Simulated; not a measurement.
## CaPb under changes of volume

One of the cells (29.433 Å³/atom); the others are scaled copies at fixed shape and fractional positions:

```xyz
2
Lattice="3.5666 0.0000 0.0000 0.0000 3.5666 0.0000 0.0000 0.0000 4.6275" Properties=species:S:1:pos:R:3 pbc="T T T"
Pb    1.7833    1.7833    2.3138
Ca    0.0000    0.0000    0.0000
```

The cell comes from a database or a generator and needn't be the stable form of this composition.

| Item | Value |
| --- | --- |
| Program | unnamed code |
| Functional | PBE |
| Potentials or basis | built-in PAW |
| Cutoff | 420 eV (not typed: the program's choice for these potentials) |
| k mesh | 8 × 8 × 6 |
| Occupations | fermi-dirac, width 0.05 eV |
| Spin | no spin polarisation |

| volume (Å³/atom) | energy over the lowest point (meV/atom) | pressure (GPa) |
| --- | --- | --- |
| 27.667 | 25.26 | 3.6 |
| 28.256 | 14.07 | 2.6 |
| 28.844 | 6.36 | 1.7 |
| 29.433 | 1.78 | 0.9 |
| 30.022 | 0.00 | 0.1 |
| 30.610 | ? | ? |
| 31.199 | 3.77 | -1.1 |

Task: What does the run at 30.610 Å³/atom give?

Result: Energy over the lowest point 0.75 meV/atom; pressure -0.5 GPa.

Worked out: A Birch-Murnaghan fit of order 3 (a polynomial in V^(-2/3)) to the other rows has its minimum at 30.13 Å³/atom with B0 = V·E''(V) = 34 GPa and B' = 4.4 at fixed shape and positions, which overstates the stiffness. It gives 0.75 meV/atom at 30.610 Å³/atom, against the run's 0.75, and -dE/dV = -0.5 GPa, against -0.5.

Energies are extrapolated to zero smearing.

Timing: 7 timed runs behind this (PBE single point; inputs of 2 atoms) needed 1.4 to 2 s of wall time each (median 1.5 s), on 2 threads of Arm Neoverse V1. Launch command: `dft run input.yaml --threads 2 --pin off --max-ram 5120MiB --backend cpu --events-out ev --progress --plain --runs-dir out`. The hosts were shared, and the program was a development build.
